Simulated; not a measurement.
# Ti: from a guess to a relaxed structure

Where does this trial cell of Ti go when cell and atoms are let free?

Computed with an electronic-structure code (DFT PBE, scalar-relativistic, plane waves, PAW, unless a step's input says otherwise).

### Step 1. The system as given

It takes space group Fd-3m (No. 227, cubic). The conventional cell has a = 16.902 Å, b = 16.902 Å, c = 16.902 Å, α = 90.00°, β = 90.00°, γ = 90.00°. Ti (site symmetry 3m) has 4 Ti at 3.09 to 3.54 Å as nearest neighbours.

Coordinates:

```
Ti
1.0
     0.00000    8.45116    8.45116
     8.45116    0.00000    8.45116
     8.45116    8.45116    0.00000
Ti
8
Direct
  0.80625 0.06458 0.06458
  0.18542 0.18542 0.18542
  0.18542 0.18542 0.44375
  0.18542 0.44375 0.18542
  0.06458 0.80625 0.06458
  0.06458 0.06458 0.06458
  0.06458 0.06458 0.80625
  0.44375 0.18542 0.18542
```

Recipe of the guess: 4-connected net of one element (Fd-3m, No. 227). Its size is a rough estimate.

### Step 2. Probe: one point on a coarse mesh

input.yaml

```yaml
crystal:
  lattice:
    - [0.0, 8.45116346, 8.45116346]
    - [8.45116346, 0.0, 8.45116346]
    - [8.45116346, 8.45116346, 0.0]
  atoms:
    - { symbol: Ti, position: [0.80625302, 0.06458233, 0.06458233] }
    - { symbol: Ti, position: [0.18541767, 0.18541767, 0.18541767] }
    - { symbol: Ti, position: [0.18541767, 0.18541767, 0.44374698] }
    - { symbol: Ti, position: [0.18541767, 0.44374698, 0.18541767] }
    - { symbol: Ti, position: [0.06458233, 0.80625302, 0.06458233] }
    - { symbol: Ti, position: [0.06458233, 0.06458233, 0.06458233] }
    - { symbol: Ti, position: [0.06458233, 0.06458233, 0.80625302] }
    - { symbol: Ti, position: [0.44374698, 0.18541767, 0.18541767] }
basis:
  ecutwfc: 420
kpoints:
  mp_grid: { grid: [2, 2, 2] }
hamiltonian:
  xc: pbe
scf:
  occupations: { method: gaussian, width: 0.1 }
  lower_state_search: "off"
output:
  forces: true
  stress: true
  eigenvalues: true
```

Command:

```console
$ dft run input.yaml --threads 1 --pin off --max-ram 2560MiB --backend cpu --events-out ev --progress --plain --runs-dir out
```

Log, cut to the lines that bear on the results:

```text
[...]
SCF converged after 10 iterations
Free energy (F): -19969.230354 eV
[...]
E sigma→0 (E₀):  -19969.036501 eV
Entropy (-TS):   -0.387705 eV (-48.463 meV/atom)
Fermi energy:    -1.425974 eV
[...]
--- Forces (eV/Å), atoms counted from 1 ---
  atom   1  Ti    -1.37858958     1.37858958     1.37858958
  atom   2  Ti     1.37858958     1.37858958     1.37858958
  atom   3  Ti    -1.37858958    -1.37858958     1.37858958
  atom   4  Ti    -1.37858958     1.37858958    -1.37858958
  atom   5  Ti     1.37858958    -1.37858958     1.37858958
  atom   6  Ti    -1.37858958    -1.37858958    -1.37858958
  atom   7  Ti     1.37858958     1.37858958    -1.37858958
  atom   8  Ti     1.37858958    -1.37858958    -1.37858958
[...]
--- Stress (GPa, compression-positive) ---
       -2.199061      -0.000000      -0.000000
        0.000000      -2.199061       0.000000
       -0.000000       0.000000      -2.199061
  P = ⅓ Tr σ = -2.1991 GPa (-21.991 kbar)
--- Band table (eV) ---
[...]
```

Run time: 14 s. Hardware: 1 thread of Intel Xeon Platinum 8488C (Sapphire Rapids), shared host; peak memory 1.2 GiB.

The probe gives pressure -2.2 GPa, largest force 2.39 eV/Å, gap on this mesh none (metal). A cheap, loose relaxation comes first.

(Continued in part 2 of 4.)
